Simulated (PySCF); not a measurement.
# C6H15Al: electronic structure in real space, part 2 of 4

Aim: take C6H15Al and localise its valence orbitals, compute its lowest excited states, analyse its density (charges, bond critical points, surface potential) and measure its response to a uniform field.

PySCF 2.14.0; Gaussian basis, gas phase. Earlier steps stand in the parts before.

## 4. Excited states (CAM-B3LYP/6-31g*)

Contents of input.py:

```python
import numpy as np
from pyscf import gto, scf, dft, tdscf
from pyscf.scf import atom_ks, atom_hf
from scipy.linalg import block_diag

def solve(mol, dm0=None, hcore=None):
    mf = (dft.UKS if mol.spin else dft.RKS)(mol, xc='camb3lyp')
    mf.grids.level = 3
    mf = mf.density_fit(auxbasis='def2-universal-jkfit')
    mf.conv_tol, mf.max_cycle = 1e-8, 80
    if hcore is not None:
        mf.get_hcore = lambda *args: hcore
    mf.kernel(dm0)
    if not mf.converged:
        mf = mf.newton().run(mf.mo_coeff, mf.mo_occ, max_cycle=30)
    assert mf.converged, 'SCF not converged'
    return mf

mol = gto.M(atom='''
C      2.97387     0.52504     0.04411
C      1.70569     1.29180    -0.36375
Al     0.00909     0.36055     0.18167
C      0.01730    -1.58412     0.69438
C     -0.05634    -2.53689    -0.51373
C     -1.71881     1.38738     0.14905
C     -2.93146     0.51519    -0.21605
H      3.87666     1.03721    -0.29158
H      3.02679     0.41947     1.12734
H      2.97331    -0.47593    -0.38626
H      1.74132     2.29907     0.07816
H      1.73930     1.46620    -1.44921
H      0.91727    -1.84267     1.27240
H     -0.82812    -1.81519     1.36057
H     -0.96600    -2.36204    -1.08711
H      0.79066    -2.37948    -1.18073
H     -0.04955    -3.58136    -0.19837
H     -1.92097     1.86368     1.12000
H     -1.65374     2.22298    -0.56369
H     -2.82843     0.11860    -1.22558
H     -3.86206     1.08228    -0.16763
H     -3.01616    -0.33033     0.46580
''', basis='6-31g*', charge=0, spin=0, verbose=4)
mf = solve(mol)
td = mf.TDA()
td.nstates, td.singlet, td.conv_tol = 4, True, 1e-5
td.kernel()
td.analyze()
x, y = np.array([p[0] for p in td.xy]), np.array([p[1] + 0 * p[0] for p in td.xy])
f, mu = td.oscillator_strength(), td.transition_dipole()
nto = [td.get_nto(state=i + 1, verbose=4) for i in range(len(td.e))]
# spherically averaged free atoms, for the promolecule
atm = atom_ks.get_atm_nrks(mol, xc='camb3lyp')
pro = block_diag(*[(atm[a[0]][2] * atm[a[0]][3]) @ atm[a[0]][2].T for a in mol._atom])
np.savez('result.npz', e=td.e, f=f, ok=td.converged, w=[n[0] for n in nto], nto=[n[1] for n in nto], x=x, y=y, c=mf.mo_coeff, occ=mf.mo_occ, eps=mf.mo_energy, pro=pro, mu=mu)
```

Run with:

```bash
> OMP_NUM_THREADS=1 python input.py
```

The log of the run:

```text
[ENV] PYSCF_TMPDIR <dir>
[ENV] PYSCF_MAX_MEMORY 1650
[INPUT] verbose = 4
[INPUT] num. atoms = 22
[INPUT] num. electrons = 64
[INPUT] charge = 0
[INPUT] spin (= nelec alpha-beta = 2S) = 0
[INPUT] symmetry False subgroup None
[INPUT] Mole.unit = angstrom
[INPUT] Symbol           X                Y                Z      unit          X                Y                Z       unit  Magmom
[INPUT]  1 C      2.973870000000   0.525040000000   0.044110000000 AA    5.619799830060   0.992181804442   0.083355819355 Bohr   0.0
[INPUT]  2 C      1.705690000000   1.291800000000  -0.363750000000 AA    3.223286953409   2.441148207713  -0.687387877811 Bohr   0.0
[INPUT]  3 Al     0.009090000000   0.360550000000   0.181670000000 AA    0.017177610472   0.681340754212   0.343306545050 Bohr   0.0
[INPUT]  4 C      0.017300000000  -1.584120000000   0.694380000000 AA    0.032692261955  -2.993552948446   1.312188026375 Bohr   0.0
[INPUT]  5 C     -0.056340000000  -2.536890000000  -0.513730000000 AA   -0.106467169858  -4.794027308148  -0.970809001973 Bohr   0.0
[INPUT]  6 C     -1.718810000000   1.387380000000   0.149050000000 AA   -3.248080160164   2.621768230699   0.281663678866 Bohr   0.0
[INPUT]  7 C     -2.931460000000   0.515190000000  -0.216050000000 AA   -5.539656545117   0.973568002115  -0.408275329212 Bohr   0.0
[INPUT]  8 H      3.876660000000   1.037210000000  -0.291580000000 AA    7.325825678056   1.960042833660  -0.551006343401 Bohr   0.0
[INPUT]  9 H      3.026790000000   0.419470000000   1.127340000000 AA    5.719804136572   0.792683417471   2.130363849267 Bohr   0.0
[INPUT] 10 H      2.973310000000  -0.475930000000  -0.386260000000 AA    5.618741583431  -0.899377354464  -0.729925612875 Bohr   0.0
[INPUT] 11 H      1.741320000000   2.299070000000   0.078160000000 AA    3.290617895228   4.344612641204   0.147700993896 Bohr   0.0
[INPUT] 12 H      1.739300000000   1.466200000000  -1.449210000000 AA    3.286800648456   2.770716443837  -2.738609996981 Bohr   0.0
[INPUT] 13 H      0.917270000000  -1.842670000000   1.272400000000 AA    1.733389082280  -3.482141637952   2.404487520897 Bohr   0.0
[INPUT] 14 H     -0.828120000000  -1.815190000000   1.360570000000 AA   -1.564919998275  -3.430211964049   2.571104673299 Bohr   0.0
[INPUT] 15 H     -0.966000000000  -2.362040000000  -1.087110000000 AA   -1.825475436330  -4.463608695268  -2.054340167276 Bohr   0.0
[INPUT] 16 H      0.790660000000  -2.379480000000  -1.180730000000 AA    1.494130857649  -4.496565518880  -2.231256327058 Bohr   0.0
[INPUT] 17 H     -0.049550000000  -3.581360000000  -0.198370000000 AA   -0.093635929472  -6.767789553472  -0.374864971330 Bohr   0.0
[INPUT] 18 H     -1.920970000000   1.863680000000   1.120000000000 AA   -3.630107193506   3.521844783829   2.116493259513 Bohr   0.0
[INPUT] 19 H     -1.653740000000   2.222980000000  -0.563690000000 AA   -3.125115681238   4.200823380386  -1.065219719156 Bohr   0.0
[INPUT] 20 H     -2.828430000000   0.118600000000  -1.225580000000 AA   -5.344958062504   0.224121518373  -2.316010543744 Bohr   0.0
[INPUT] 21 H     -3.862060000000   1.082280000000  -0.167630000000 AA   -7.298235676638   2.045212790094  -0.316774790261 Bohr   0.0
[INPUT] 22 H     -3.016160000000  -0.330330000000   0.465800000000 AA   -5.699716347868  -0.624233230728   0.880234428822 Bohr   0.0

nuclear repulsion = 353.765226807773
number of shells = 74
number of NR pGTOs = 273
number of NR cGTOs = 132
basis = 6-31g*
ecp = {}

******** <class 'pyscf.df.df_jk.DFRKS'> ********
method = DFRKS
initial guess = minao
damping factor = 0
level_shift factor = 0
DIIS = <class 'pyscf.scf.diis.CDIIS'>
diis_start_cycle = 1
diis_space = 8
diis_damp = 0
SCF conv_tol = 1e-08
SCF conv_tol_grad = None
SCF max_cycles = 80
direct_scf = False
XC library pyscf.dft.libxc version 7.0.0
    S. Lehtola, C. Steigemann, M. J.T. Oliveira, and M. A.L. Marques.,  SoftwareX 7, 1–5 (2018)
XC functionals = camb3lyp
    T. Yanai, D. P. Tew, and N. C. Handy.,  Chem. Phys. Lett. 393, 51 (2004)
radial grids:
    Treutler-Ahlrichs [JCP 102, 346 (1995); DOI:10.1063/1.469408] (M4) radial grids

becke partition: Becke, JCP 88, 2547 (1988); DOI:10.1063/1.454033
pruning grids: <function nwchem_prune at 0x79fb2605b600>
grids dens level: 3
symmetrized grids: False
atomic radii adjust function: <function treutler_atomic_radii_adjust at 0x79fb2605bba0>
small_rho_cutoff = 0
Set gradient conv threshold to 0.0001
Initial guess from minao.
tot grids = 251008
******** <class 'pyscf.df.df.DF'> ********
auxbasis = def2-universal-jkfit
******** <class 'pyscf.df.df.DF'> ********
auxbasis = auxmol.basis = def2-universal-jkfit
init E= -480.14116775847
  HOMO = -0.291167602522  LUMO = -0.0391690283503481  gap/eV = 6.85723
cycle= 1 E= -479.853307172932  delta_E= 0.288  |g|= 0.492  |ddm|= 3.71
  HOMO = -0.240186840373684  LUMO = 0.0276454505505264  gap/eV = 7.28809
cycle= 2 E= -479.873801097788  delta_E= -0.0205  |g|= 0.424  |ddm|= 0.803
  HOMO = -0.295260710008834  LUMO = 0.0135315940282386  gap/eV = 8.40267
cycle= 3 E= -479.921248317959  delta_E= -0.0474  |g|= 0.0223  |ddm|= 0.366
  HOMO = -0.29489132494893  LUMO = 0.0147676600213589  gap/eV = 8.42625
cycle= 4 E= -479.921446394754  delta_E= -0.000198  |g|= 0.00461  |ddm|= 0.0415
  HOMO = -0.294669336909826  LUMO = 0.0145778830269405  gap/eV = 8.41505
cycle= 5 E= -479.921452890707  delta_E= -6.5e-06  |g|= 0.00199  |ddm|= 0.00794
  HOMO = -0.294841875700696  LUMO = 0.0145813271985871  gap/eV = 8.41983
cycle= 6 E= -479.921454013776  delta_E= -1.12e-06  |g|= 0.000479  |ddm|= 0.00235
  HOMO = -0.294829130319103  LUMO = 0.0145745165686515  gap/eV = 8.41930
cycle= 7 E= -479.9214540951  delta_E= -8.13e-08  |g|= 9.32e-05  |ddm|= 0.000853
  HOMO = -0.294837865424348  LUMO = 0.0145736894460859  gap/eV = 8.41952
cycle= 8 E= -479.921454097789  delta_E= -2.69e-09  |g|= 2.67e-05  |ddm|= 0.000146
  HOMO = -0.294832811435487  LUMO = 0.0145768670362583  gap/eV = 8.41947
Extra cycle  E= -479.921454097874  delta_E= -8.42e-11  |g|= 2.41e-05  |ddm|= 4.71e-05
converged SCF energy = -479.921454097874

******** <class 'pyscf.tdscf.rks.TDA'> for <class 'pyscf.df.df_jk.DFRKS'> ********
nstates = 4 singlet
deg_eia_thresh = 1.000e-03
wfnsym = None
conv_tol = 1e-05
eigh lindep = 1e-12
eigh level_shift = 0
eigh max_cycle = 100

Excitation energies (eV)
[4.90825152 5.03044115 6.92052961 7.04416845]

** Singlet excitation energies and oscillator strengths **
Excited State   1:      4.90825 eV    252.60 nm  f=0.0004
      32 -> 33       -0.70131
Excited State   2:      5.03044 eV    246.47 nm  f=0.0027
      31 -> 33        0.70147
Excited State   3:      6.92053 eV    179.15 nm  f=0.1336
      32 -> 34        0.68681
Excited State   4:      7.04417 eV    176.01 nm  f=0.1374
      31 -> 34       -0.68541

** Transition electric dipole moments (AU) **
state          X           Y           Z        Dip. S.      Osc.
  1         0.0539     -0.0222      0.0053      0.0034      0.0004
  2        -0.0382      0.1412      0.0142      0.0216      0.0027
  3        -0.8797      0.0245      0.1164      0.7881      0.1336
  4        -0.0223     -0.8721      0.1873      0.7962      0.1374

** Transition velocity dipole moments (imaginary part, AU) **
state          X           Y           Z        Dip. S.      Osc.
  1         0.0097     -0.0043      0.0019      0.0001      0.0004
  2        -0.0057      0.0250      0.0046      0.0007      0.0024
  3        -0.2302      0.0063      0.0276      0.0538      0.1410
  4        -0.0061     -0.2146      0.0362      0.0474      0.1220

** Transition magnetic dipole moments (imaginary part, AU) **
state          X           Y           Z
  1        -0.0291     -0.5761      0.1671
  2         0.6746     -0.0819     -0.0833
  3         0.0619      0.0388     -0.7929
  4        -0.6679     -0.1620      0.0567
State 1: 4.90825 eV  NTO largest component 0.9972217584524464
    occ-NTO: 0.997224 (MO #32)
    vir-NTO: 0.995853 (MO #33)
State 2: 5.03044 eV  NTO largest component 0.9970043567210413
    occ-NTO: 0.997281 (MO #31)
    vir-NTO: 0.996153 (MO #33)
State 3: 6.92053 eV  NTO largest component 0.9594840117366722
    occ-NTO: 0.996824 (MO #32)
    vir-NTO: 0.994668 (MO #34)
State 4: 7.04417 eV  NTO largest component 0.9553288343750732
    occ-NTO: 0.997553 (MO #31)
    vir-NTO: 0.994158 (MO #34)
Spherically averaged atomic KS for {'H', 'Al', 'C'}

******** <class 'pyscf.scf.atom_ks.AtomSphAverageRKS'> ********
method = AtomSphAverageRKS
initial guess = vsap
damping factor = 0
level_shift factor = 0
diis_start_cycle = 1
diis_space = 12
SCF conv_tol = 1e-09
SCF conv_tol_grad = None
SCF max_cycles = 50
direct_scf = True
direct_scf_tol = 1e-13
XC library pyscf.dft.libxc version 7.0.0
    S. Lehtola, C. Steigemann, M. J.T. Oliveira, and M. A.L. Marques.,  SoftwareX 7, 1–5 (2018)
XC functionals = camb3lyp
    T. Yanai, D. P. Tew, and N. C. Handy.,  Chem. Phys. Lett. 393, 51 (2004)
radial grids:
    Treutler-Ahlrichs [JCP 102, 346 (1995); DOI:10.1063/1.469408] (M4) radial grids

becke partition: Becke, JCP 88, 2547 (1988); DOI:10.1063/1.454033
pruning grids: <function nwchem_prune at 0x79fb2605b600>
grids dens level: 3
symmetrized grids: False
atomic radii adjust function: <function treutler_atomic_radii_adjust at 0x79fb2605bba0>
User specified grid scheme (100, 434)
small_rho_cutoff = 0
Set gradient conv threshold to 3.16228e-05
tot grids = 24752
init E= 316.153398207426
cycle= 1 E= 316.143700633013  delta_E= -0.0097  |g|=    0  |ddm|= 0.338
cycle= 2 E= 316.142060316424  delta_E= -0.00164  |g|=    0  |ddm|= 0.11
cycle= 3 E= 316.1417302352  delta_E= -0.00033  |g|=    0  |ddm|= 0.0542
cycle= 4 E= 316.141663531452  delta_E= -6.67e-05  |g|=    0  |ddm|= 0.0237
cycle= 5 E= 316.141649956782  delta_E= -1.36e-05  |g|=    0  |ddm|= 0.0108
cycle= 6 E= 316.141647200385  delta_E= -2.76e-06  |g|=    0  |ddm|= 0.00484
cycle= 7 E= 316.141646640065  delta_E= -5.6e-07  |g|=    0  |ddm|= 0.00218
cycle= 8 E= 316.141646526219  delta_E= -1.14e-07  |g|=    0  |ddm|= 0.000984
cycle= 9 E= 316.141646503082  delta_E= -2.31e-08  |g|=    0  |ddm|= 0.000444
cycle= 10 E= 316.141646498381  delta_E= -4.7e-09  |g|=    0  |ddm|= 0.0002
cycle= 11 E= 316.141646497224  delta_E= -1.16e-09  |g|=    0  |ddm|= 5.05e-05
cycle= 12 E= 316.141646497187  delta_E= -3.65e-11  |g|=    0  |ddm|= 7.37e-06
Extra cycle  E= 316.141646497183  delta_E= -4.55e-12  |g|=    0  |ddm|= 6.23e-06
Atomic HF for atom  C  converged. SCF energy = 316.141646497183

******** <class 'pyscf.scf.atom_ks.AtomSphAverageRKS'> ********
method = AtomSphAverageRKS
initial guess = vsap
damping factor = 0
level_shift factor = 0
diis_start_cycle = 1
diis_space = 12
SCF conv_tol = 1e-09
SCF conv_tol_grad = None
SCF max_cycles = 50
direct_scf = True
direct_scf_tol = 1e-13
XC library pyscf.dft.libxc version 7.0.0
    S. Lehtola, C. Steigemann, M. J.T. Oliveira, and M. A.L. Marques.,  SoftwareX 7, 1–5 (2018)
XC functionals = camb3lyp
    T. Yanai, D. P. Tew, and N. C. Handy.,  Chem. Phys. Lett. 393, 51 (2004)
radial grids:
    Treutler-Ahlrichs [JCP 102, 346 (1995); DOI:10.1063/1.469408] (M4) radial grids

becke partition: Becke, JCP 88, 2547 (1988); DOI:10.1063/1.454033
pruning grids: <function nwchem_prune at 0x79fb2605b600>
grids dens level: 3
symmetrized grids: False
atomic radii adjust function: <function treutler_atomic_radii_adjust at 0x79fb2605bba0>
User specified grid scheme (100, 434)
small_rho_cutoff = 0
Set gradient conv threshold to 3.16228e-05
tot grids = 24008
init E= 111.484632226766
cycle= 1 E= 111.482405473866  delta_E= -0.00223  |g|=    0  |ddm|= 0.0905
cycle= 2 E= 111.482382218208  delta_E= -2.33e-05  |g|=    0  |ddm|= 0.0258
cycle= 3 E= 111.482381279077  delta_E= -9.39e-07  |g|=    0  |ddm|= 0.0024
cycle= 4 E= 111.482381233144  delta_E= -4.59e-08  |g|=    0  |ddm|= 0.00117
cycle= 5 E= 111.48238123083  delta_E= -2.31e-09  |g|=    0  |ddm|= 0.00013
cycle= 6 E= 111.482381230726  delta_E= -1.05e-10  |g|=    0  |ddm|= 2.85e-05
Extra cycle  E= 111.482381230706  delta_E= -1.94e-11  |g|=    0  |ddm|= 2.45e-05
Atomic HF for atom  Al  converged. SCF energy = 111.482381230706

******** <class 'pyscf.scf.atom_ks.AtomSphAverageRKS'> ********
method = AtomSphAverageRKS
initial guess = vsap
damping factor = 0
level_shift factor = 0
diis_start_cycle = 1
diis_space = 12
SCF conv_tol = 1e-09
SCF conv_tol_grad = None
SCF max_cycles = 50
direct_scf = True
direct_scf_tol = 1e-13
XC library pyscf.dft.libxc version 7.0.0
    S. Lehtola, C. Steigemann, M. J.T. Oliveira, and M. A.L. Marques.,  SoftwareX 7, 1–5 (2018)
XC functionals = camb3lyp
    T. Yanai, D. P. Tew, and N. C. Handy.,  Chem. Phys. Lett. 393, 51 (2004)
radial grids:
    Treutler-Ahlrichs [JCP 102, 346 (1995); DOI:10.1063/1.469408] (M4) radial grids

becke partition: Becke, JCP 88, 2547 (1988); DOI:10.1063/1.454033
pruning grids: <function nwchem_prune at 0x79fb2605b600>
grids dens level: 3
symmetrized grids: False
atomic radii adjust function: <function treutler_atomic_radii_adjust at 0x79fb2605bba0>
User specified grid scheme (100, 434)
small_rho_cutoff = 0
Set gradient conv threshold to 3.16228e-05
tot grids = 26240
init E= 353.360661425952
cycle= 1 E= 353.356706598687  delta_E= -0.00395  |g|=    0  |ddm|= 0.125
cycle= 2 E= 353.356706573845  delta_E= -2.48e-08  |g|=    0  |ddm|= 0.000309
cycle= 3 E= 353.356706573842  delta_E= -3.3e-12  |g|=    0  |ddm|= 3.55e-06
Extra cycle  E= 353.356706573842  delta_E=    0  |g|=    0  |ddm|= 4.08e-08
Atomic HF for atom  H  converged. SCF energy = 353.356706573842
```

Wall time 5.2 min (1 thread of Intel Xeon Platinum 8259CL at 2.50GHz (Skylake/Cascade Lake), shared host); peak memory 0.85 GiB.

The free atoms at the end serve only for the promolecule density; their printed energies are not used.

## 5. Post-processing

TDA singlet states:

```csv
state,energy (eV),f,leading pair's weight
S1,4.91,0.000,1.00
S2,5.03,0.003,1.00
S3,6.92,0.134,0.96
S4,7.04,0.137,0.95
```

Natural transition orbitals.

5.03 eV (246 nm), f = 0.003; the leading pair carries 100 %; hole on C4 (35 %), Al3 (20 %) and C2 (12 %), electron on Al3 (66 %); their centroids lie 0.8 Å apart. In canonical orbitals it is mainly HOMO−1 → LUMO (98 %). The HOMO–LUMO gap is 8.42 eV.

Unrelaxed difference density.

0.79 e is displaced in all, of which about 0.5 e passes between atoms: C4 (0.31 e) and C2 (0.08 e) lose electrons and Al3 (0.46 e) gain them. The state: 5.03 eV (246 nm), f = 0.003; the leading pair carries 100 %; hole on C4 (35 %), Al3 (20 %) and C2 (12 %), electron on Al3 (66 %); their centroids lie 0.8 Å apart.

(Continued in part 3 of 4.)
